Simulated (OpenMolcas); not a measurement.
# V³⁺ among point charges: CASSCF and CASPT2 levels and susceptibility

Aim: the splitting of the states of V³⁺ in the field of 8 point charges, its lowest levels with spin-orbit coupling and its magnetic susceptibility.

Program: OpenMolcas 26.06. Level of theory: state-averaged CASSCF and CASPT2, spin-orbit coupling by RASSI with atomic mean-field integrals. These are calculated values, not measurements, unless marked.

## Step 1: Starting point

- Species: V³⁺ (vanadium, Z = 23, 20 electrons)
- Basis: ANO-RCC-VTZP [6s5p3d2f1g], 59 functions
- Scalar Hamiltonian: DKH2, point nucleus
- Inactive shells: 1s 2s 2p 3s 3p
- Active space: 2 electrons in 5 orbitals (3d)
- Some configurations of this space: 3d²
- Orbitals: optimised for each spin and parity, averaged over all roots

The outer shells:

3d2
```
3d [↑ ][↑ ][  ][  ][  ]
```

The ion sits among 8 point charges of -1.6 e arranged as a cube (Oh), 2.04 Å from the ion.

The work runs as a chain of OpenMolcas steps in one folder; each step below is one input file. Labels, J, g values, rates, χT and fits are worked out afterwards by a script from the matrices that RASSI stores. The input lists half of the charges; inversion (Group=XYZ) makes the rest.

## Step 2: Basis and integrals

Input file a.inp:

```
&GATEWAY
Coord
1

V 0.0 0.0 0.0
Basis=ANO-RCC-VTZP
Group=XYZ
NoMove
AngMom=0.0 0.0 0.0
AMFI
XField
4 Angstrom 0
1.177795 1.177795 1.177795 -1.600000
1.177795 1.177795 -1.177795 -1.600000
1.177795 -1.177795 1.177795 -1.600000
1.177795 -1.177795 -1.177795 -1.600000
&SEWARD
```

The log of the run:

```text
Basis set label: V.ANO-RCC...6S5P3D2F1G.

      Electronic valence basis set:
      ------------------
      Associated Effective Charge  23.000000 au
      Associated Actual Charge     23.000000 au
      Nuclear Model: Point charge

      Shell  nPrim  nBasis  Cartesian Spherical Contaminant
         s      21       6        X
         p      15       5        X
         d      10       3                 X
         f       6       2                 X
         g       4       1                 X
                  Relativistic Douglas-Kroll-Hess integrals:
                    - DKH order of Hamiltonian: 2
                    - DKH order of Properties : 0
                  Atomic mean-field integrals
```

## Step 3: Reference wave functions, triplets of even parity, 10 roots

Input file a.inp:

```
&RASSCF
FileOrb=start.orb
Symmetry=1
Spin=3
nActEl=2 0 0
Inactive=3 6
Ras2=5 0
CIRoot=10 10 1
SDav=10
CIMx=300
Iter=120 100
PrWF=0.3
OrbListing=Nothing
MaxOrb=0
>>> COPY $Project.JobIph JOB001
```

start.orb holds the contracted functions of the basis, ordered by shell, or the orbitals of the step before.

The log of the run:

```text
Wave function specifications:
      -----------------------------

      Number of closed shell electrons          18
      Number of electrons in active shells       2
      Max number of holes in RAS1 space          0
      Max nr of electrons in RAS3 space          0
      Number of inactive orbitals                9
      Number of active orbitals                  5
      Number of secondary orbitals              45
      Spin quantum number                      1.0
      State symmetry                             1
Orbital specifications:
      -----------------------

      Symmetry species                           1   2
                                                ag  au
      Frozen orbitals                            0   0
      Inactive orbitals                          3   6
      Active orbitals                            5   0
      RAS1 orbitals                              0   0
      RAS2 orbitals                              5   0
      RAS3 orbitals                              0   0
      Secondary orbitals                        22  23
      Deleted orbitals                           0   0
      Number of basis functions                 30  29
      Number of CSFs                            10
      Number of root(s) required                10
      Iter CI   SX   CI       RASSCF       Energy    max ROT     max BLB   max BLB  Level Ln srch  Step   QN
          iter iter root      energy       change     param      element    value   shift minimum  type update
 Nr of preliminary CI iterations:   1
        1   1    9    0  -956.16109449    0.00E+00  -1.51E-01*   5  11 2 -3.26E-01*  0.89   0.00    SX    NO
        2   1    9    0  -956.30682224   -1.46E-01* -5.04E-02    6  15 2 -6.41E-02*  1.03   0.00    SX    NO
        3   1    9    0  -956.31921783   -1.24E-02* -2.66E-02    3  11 1 -1.89E-02*  1.04   0.00    SX    NO
        4   1    8    0  -956.32227399   -3.06E-03* -1.32E-02    3  11 1 -8.73E-03*  1.05   0.00    SX    NO
        5   1    8    0  -956.32310654   -8.33E-04*  1.39E-02    5  13 1  3.96E-03*  1.05   2.13    LS   YES
        6   1    7    0  -956.32342935   -3.23E-04* -2.92E-03    6  15 2  2.15E-03*  1.06   1.07    QN   YES
        7   1    7    0  -956.32344253   -1.32E-05*  2.13E-03    6  15 2  7.62E-04*  1.06   1.73    LS   YES
        8   1    6    0  -956.32344540   -2.87E-06*  9.50E-04    4  12 1 -4.16E-04*  1.06   1.01    QN   YES
        9   1    6    0  -956.32344703   -1.63E-06*  3.62E-04    5  14 2 -2.37E-04*  1.06   1.37    QN   YES
       10   1    5    0  -956.32344724   -2.05E-07*  6.49E-05    6  15 2 -8.69E-05   1.06   1.12    QN   YES
       11   1    5    0  -956.32344725   -1.03E-08*  1.50E-05    6  15 2 -1.91E-05   1.06   1.25    QN   YES
       12   1    3    0  -956.32344725   -6.73E-10  -1.31E-06    6  12 2 -2.27E-06   1.06   1.04    QN   YES
      Convergence after 12 iterations
       13   1    3    0  -956.32344725   -5.46E-12  -1.31E-06    6  12 2 -7.28E-07   1.06   1.04    QN   YES
      Natural orbitals and occupation numbers for root  1
      sym 1:   0.000000   0.000000   1.000000   1.000000   0.000000
      Natural orbitals and occupation numbers for root  2
      sym 1:   0.765663  -0.000000   0.765663   0.234337   0.234337
      Natural orbitals and occupation numbers for root  3
      sym 1:   0.365536   0.634464   0.634464   0.365536   0.000000
::    RASSCF root number  1 Total energy:   -956.36554564
::    RASSCF root number  2 Total energy:   -956.34906916
::    RASSCF root number  3 Total energy:   -956.34906916
::    RASSCF root number  4 Total energy:   -956.34906916
::    RASSCF root number  5 Total energy:   -956.33631911
::    RASSCF root number  6 Total energy:   -956.33631911
::    RASSCF root number  7 Total energy:   -956.33631911
::    RASSCF root number  8 Total energy:   -956.27092068
::    RASSCF root number  9 Total energy:   -956.27092068
::    RASSCF root number 10 Total energy:   -956.27092068
```

## Step 4: Reference wave functions, singlets of even parity, 15 roots

Input file a.inp:

```
&RASSCF
FileOrb=start.orb
Symmetry=1
Spin=1
nActEl=2 0 0
Inactive=3 6
Ras2=5 0
CIRoot=15 15 1
SDav=15
CIMx=300
Iter=120 100
PrWF=0.3
OrbListing=Nothing
MaxOrb=0
>>> COPY $Project.JobIph JOB002
```

The log of the run:

```text
Wave function specifications:
      -----------------------------

      Number of closed shell electrons          18
      Number of electrons in active shells       2
      Max number of holes in RAS1 space          0
      Max nr of electrons in RAS3 space          0
      Number of inactive orbitals                9
      Number of active orbitals                  5
      Number of secondary orbitals              45
      Spin quantum number                      0.0
      State symmetry                             1
Orbital specifications:
      -----------------------

      Symmetry species                           1   2
                                                ag  au
      Frozen orbitals                            0   0
      Inactive orbitals                          3   6
      Active orbitals                            5   0
      RAS1 orbitals                              0   0
      RAS2 orbitals                              5   0
      RAS3 orbitals                              0   0
      Secondary orbitals                        22  23
      Deleted orbitals                           0   0
      Number of basis functions                 30  29
      Number of CSFs                            15
      Number of root(s) required                15
      Iter CI   SX   CI       RASSCF       Energy    max ROT     max BLB   max BLB  Level Ln srch  Step   QN
          iter iter root      energy       change     param      element    value   shift minimum  type update
 Nr of preliminary CI iterations:   1
        1   1    7    0  -956.25146011    0.00E+00  -8.62E-03    6  14 1 -5.79E-03*  1.05   0.00    SX    NO
        2   1    8    0  -956.25195704   -4.97E-04* -4.47E-03    5  12 2 -4.94E-03*  1.05   0.00    SX    NO
        3   1    8    0  -956.25206046   -1.03E-04* -2.77E-03    5  12 2 -2.12E-03*  1.05   0.00    SX    NO
        4   1    7    0  -956.25209137   -3.09E-05*  1.73E-03    5  12 2 -1.03E-03*  1.04   0.00    SX    NO
        5   1    7    0  -956.25210192   -1.06E-05* -2.56E-03    6  14 1 -5.42E-04*  1.04   2.50    LS   YES
        6   1    7    0  -956.25210785   -5.92E-06*  2.34E-04    3  11 1 -2.68E-04*  1.04   1.01    QN   YES
        7   1    6    0  -956.25210818   -3.37E-07*  2.16E-04    3  11 1 -1.23E-04*  1.04   1.92    LS   YES
        8   1    5    0  -956.25210829   -1.01E-07*  3.45E-05    5  15 2  3.86E-05   1.04   1.00    QN   YES
        9   1    5    0  -956.25210829   -8.61E-09  -2.82E-05    6  13 2  1.74E-05   1.04   1.82    QN   YES
      Convergence after  9 iterations
       10   1    5    0  -956.25210830   -2.77E-09  -2.82E-05    6   7 2  4.48E-06   1.04   1.82    QN   YES
      Natural orbitals and occupation numbers for root  1
      sym 1:   0.037361   0.887721   0.887721   0.037492   0.149705
      Natural orbitals and occupation numbers for root  2
      sym 1:   0.112345   0.887721   0.887721   0.112213   0.000000
      Natural orbitals and occupation numbers for root  3
      sym 1:   0.593980   0.592448   0.000004   0.407386   0.406182
::    RASSCF root number  1 Total energy:   -956.29666576
::    RASSCF root number  2 Total energy:   -956.29666576
::    RASSCF root number  3 Total energy:   -956.28229185
::    RASSCF root number  4 Total energy:   -956.28229185
::    RASSCF root number  5 Total energy:   -956.28229185
::    RASSCF root number  6 Total energy:   -956.25955742
::    RASSCF root number  7 Total energy:   -956.25368467
::    RASSCF root number  8 Total energy:   -956.25368467
::    RASSCF root number  9 Total energy:   -956.25368467
::    RASSCF root number 10 Total energy:   -956.24392106
::    RASSCF root number 11 Total energy:   -956.24392106
::    RASSCF root number 12 Total energy:   -956.24156494
::    RASSCF root number 13 Total energy:   -956.24156494
::    RASSCF root number 14 Total energy:   -956.24156494
::    RASSCF root number 15 Total energy:   -956.10826902
```

## Step 5: RASSI: spin-orbit coupling between the states

Input file a.inp:

```
&RASSI
NrOfJobIphs=2 10 15
1 2 3 4 5 6 7 8 9 10
1 2 3 4 5 6 7 8 9 10 11 12 13 14 15
IphNames
JOB001
JOB002
EJob
SpinOrbit
DIPRint=1.0
SOCoupling=1000.0
Subsets=2
Property=9
'ANGMOM' 1 'ANGMOM' 2 'ANGMOM' 3 'MLTPL  1' 1 'MLTPL  1' 2 'MLTPL  1' 3
'AMFI' 1 'AMFI' 2 'AMFI' 3
SOProperty=3
'ANGMOM' 1 'ANGMOM' 2 'ANGMOM' 3
```

The log of the run:

```text
SPIN-FREE ENERGIES:
  (Shifted by EMIN (a.u.) =       -956.3655456449)

 SF State       Relative EMIN(au)   Rel lowest level(eV)    D:o, cm**(-1)      L_eff

     1             0.0000000000        0.0000000000              0.0000         3.0
     2             0.0164764866        0.4483480411           3616.1708         3.0
     3             0.0164764866        0.4483480411           3616.1708         3.0
     4             0.0164764866        0.4483480411           3616.1708         3.0
     5             0.0292265375        0.7952946007           6414.4835         3.0
     6             0.0292265375        0.7952946007           6414.4835         3.0
     7             0.0292265375        0.7952946007           6414.4835         3.0
    11             0.0688798830        1.8743170996          15117.3869         2.3
    12             0.0688798871        1.8743172136          15117.3878         2.3
    13             0.0832537938        2.2654511392          18272.0957         2.1
    14             0.0832537938        2.2654511392          18272.0957         2.1
    15             0.0832537951        2.2654511748          18272.0960         2.1
    10             0.0946249655        2.5748764850          20767.7794         1.0
     8             0.0946249655        2.5748764850          20767.7794         1.0
     9             0.0946249655        2.5748764850          20767.7794         1.0
    16             0.1059882234        2.8840864839          23261.7263         4.0
    17             0.1118609797        3.0438923233          24550.6473         4.0
    18             0.1118609797        3.0438923233          24550.6473         4.0
    19             0.1118609797        3.0438923233          24550.6473         4.0
    20             0.1216245810        3.3095734507          26693.5101         3.8
    21             0.1216245810        3.3095734507          26693.5101         3.8
    22             0.1239807052        3.3736868563          27210.6196         3.9
    23             0.1239807052        3.3736868563          27210.6196         3.9
    24             0.1239807052        3.3736868563          27210.6196         3.9
    25             0.2572766298        7.0008537466          56465.6935         0.3
     Dipole printing threshold changed to   1.00000000E+00
Eigenvalues of complex Hamiltonian:
   -----------------------------------
  (Shifted by EMIN (a.u.) =       -956.3655456449)

 SO State       Relative EMIN(au)   Rel lowest level(eV)    D:o, cm**(-1)     J-value

     1            -0.0001230417        0.0000000000              0.0000         2.5
     2            -0.0001230417        0.0000000000              0.0000         2.5
     3            -0.0001230417        0.0000000000              0.0000         2.5
     4             0.0159892888        0.4384388483           3536.2478         2.4
     5             0.0162578817        0.4457476349           3595.1971         2.5
     6             0.0162578817        0.4457476349           3595.1971         2.6
     7             0.0162578817        0.4457476349           3595.1971         2.5
     8             0.0164772837        0.4517178657           3643.3503         2.4
     9             0.0164772837        0.4517178657           3643.3503         2.6
    10             0.0166525292        0.4564865392           3681.8122         2.6
    11             0.0166525292        0.4564865392           3681.8122         2.6
    12             0.0166525292        0.4564865392           3681.8122         2.7
    13             0.0285792909        0.7810302598           6299.4339         2.3
    14             0.0285792909        0.7810302598           6299.4339         2.3
    15             0.0285792909        0.7810302598           6299.4339         2.3
    16             0.0287003683        0.7843249419           6326.0073         2.5
    17             0.0287003683        0.7843249419           6326.0073         2.4
    18             0.0299924385        0.8194839649           6609.5839         2.3
    19             0.0299924385        0.8194839649           6609.5839         3.2
    20             0.0299924385        0.8194839649           6609.5839         3.3
    21             0.0306313345        0.8368692100           6749.8054         3.2
    22             0.0688737832        1.8774992528          15143.0527         2.1
    23             0.0688737874        1.8774993666          15143.0536         1.5
    24             0.0831118927        2.2649379479          18267.9565         1.9
    25             0.0831118927        2.2649379479          18267.9565         1.9
    26             0.0831118939        2.2649379829          18267.9568         1.2
    27             0.0936594841        2.5519525320          20582.8853         0.1
    28             0.0941593623        2.5655549127          20692.5959         1.0
    29             0.0941593623        2.5655549127          20692.5959         0.7
    30             0.0941593623        2.5655549127          20692.5959         0.7
    31             0.0951381605        2.5921893666          20907.4172         1.0
    32             0.0951381605        2.5921893664          20907.4172         2.0
    33             0.0952567563        2.5954165224          20933.4460         1.0
    34             0.0952567562        2.5954165219          20933.4460         1.8
    35             0.0952567562        2.5954165219          20933.4460         1.8
    36             0.1060035414        2.8878514439          23292.0927         3.1
    37             0.1118718370        3.0475359022          24580.0347         3.8
    38             0.1118718370        3.0475359022          24580.0347         3.8
    39             0.1118718370        3.0475359022          24580.0347         1.6
    40             0.1216428579        3.3134189264          26724.5259         3.3
    41             0.1216428579        3.3134189264          26724.5259         2.7
Weights of the five most important spin-orbit-free states for each spin-orbit state.

 SO State  Total energy (au)           Spin-free states, spin, and weights
 -------------------------------------------------------------------------------------------------------
    1        -0.000123       1 1.0  0.9930    4 1.0  0.0027    2 1.0  0.0027    3 1.0  0.0016   14 0.0  0.0001
    2        -0.000123       1 1.0  0.9930    4 1.0  0.0026    3 1.0  0.0024    2 1.0  0.0019   15 0.0  0.0001
    3        -0.000123       1 1.0  0.9930    3 1.0  0.0030    2 1.0  0.0023    4 1.0  0.0016   13 0.0  0.0001
    4         0.015989       4 1.0  0.3333    3 1.0  0.3333    2 1.0  0.3333    1 1.0  0.0000    6 1.0  0.0000
    5         0.016258       4 1.0  0.4742    2 1.0  0.3277    3 1.0  0.1853    1 1.0  0.0069    7 1.0  0.0027
    6         0.016258       4 1.0  0.4725    3 1.0  0.3183    2 1.0  0.1964    1 1.0  0.0069    7 1.0  0.0023
    7         0.016258       3 1.0  0.4836    2 1.0  0.4631    4 1.0  0.0405    1 1.0  0.0069    6 1.0  0.0030
    8         0.016477       4 1.0  0.4375    3 1.0  0.3540    2 1.0  0.1901    5 1.0  0.0085    6 1.0  0.0055
    9         0.016477       2 1.0  0.4643    3 1.0  0.3004    4 1.0  0.2169    7 1.0  0.0080    6 1.0  0.0064
   10         0.016653       4 1.0  0.5594    3 1.0  0.2684    2 1.0  0.1674    7 1.0  0.0023    5 1.0  0.0023
   11         0.016653       2 1.0  0.4144    4 1.0  0.3894    3 1.0  0.1913    6 1.0  0.0022    7 1.0  0.0019
   12         0.016653       3 1.0  0.5355    2 1.0  0.4134    4 1.0  0.0463    6 1.0  0.0024    5 1.0  0.0018
```

Time for these steps: 3.9 s (1 thread, shared host).

States without spin-orbit coupling:

| state | degeneracy | E (cm-1) | free-ion L (%) |
| --- | --- | --- | --- |
| 3A2 | 1 | 0 | F (100) |
| 3T2 | 3 | 3616 | F (100) |
| 3T1 | 3 | 6414 | F (99) |
| 1E | 2 | 15117 | D (87) |
| 1T2 | 3 | 18272 | D (95) |
| 3T1 | 3 | 20768 | P (99) |
| 1A1 | 1 | 23262 | G (98) |
| 1T1 | 3 | 24551 | G (100) |
| 1E | 2 | 26694 | G (87) |
| 1T2 | 3 | 27211 | G (95) |
| 1A1 | 1 | 56466 | S (98) |

With spin-orbit coupling:

| E (cm-1) | Degeneracy | Label | 2S+1 |
| --- | --- | --- | --- |
| 0.0 | 3 | T2 | 3 |
| 3536 | 1 | A2 | 3 |
| 3595 | 3 | T2 | 3 |
| 3643 | 2 | E | 3 |
| 3682 | 3 | T1 | 3 |
| 6299 | 3 | T2 | 3 |
| 6326 | 2 | E | 3 |
| 6610 | 3 | T1 | 3 |
| 6750 | 1 | A1 | 3 |
| 15143 | 2 | E | 1 |
| 18268 | 3 | T2 | 1 |
| 20583 | 1 | A1 | 3 |
| 20693 | 3 | T1 | 3 |
| 20907 | 2 | E | 3 |
| 20933 | 3 | T2 | 3 |
| 23292 | 1 | A1 | 1 |
| 24580 | 3 | T1 | 1 |
| 26725 | 2 | E | 1 |
| 27240 | 3 | T2 | 1 |
| 56500 | 1 | A1 | 1 |

Powder χT (cm³ K/mol): 0.78 at 2 K, 0.78 at 5 K, 0.78 at 10 K, 0.79 at 20 K, 0.81 at 50 K, 0.83 at 100 K, 0.86 at 150 K, 0.89 at 200 K, 0.92 at 250 K, 0.95 at 300 K.

A ligand-field fit to the states below 45000 cm-1 gives 10Dq = -3789 cm-1, B = 1081 cm-1 and C = 4013 cm-1 (C/B = 3.71), with a deviation of 73 cm-1.

Orbitals of the lowest block (energies include the constant potential of the surroundings):

| shell | space | energy (hartree) | mean occupation | ⟨r²⟩ (bohr²) |
| --- | --- | --- | --- | --- |
| 1s | inactive | -200.8297 | 2.000 | 0.00589 |
| 2s | inactive | -22.1476 | 2.000 | 0.111 |
| 2p | inactive | -18.0524 | 6.000 | 0.0916 |
| 3s | inactive | -1.1540 | 2.000 | 1.01 |
| 3p | inactive | 0.0611 | 6.000 | 1.17 |
| 3d | RAS2 |  | 2.000 | 1.73 |

(Continued in part 2 of 2.)

Run times: of two timed runs behind this, the shorter took 2.2 s of wall time and the longer 3.9 s, on one thread (processor not recorded).
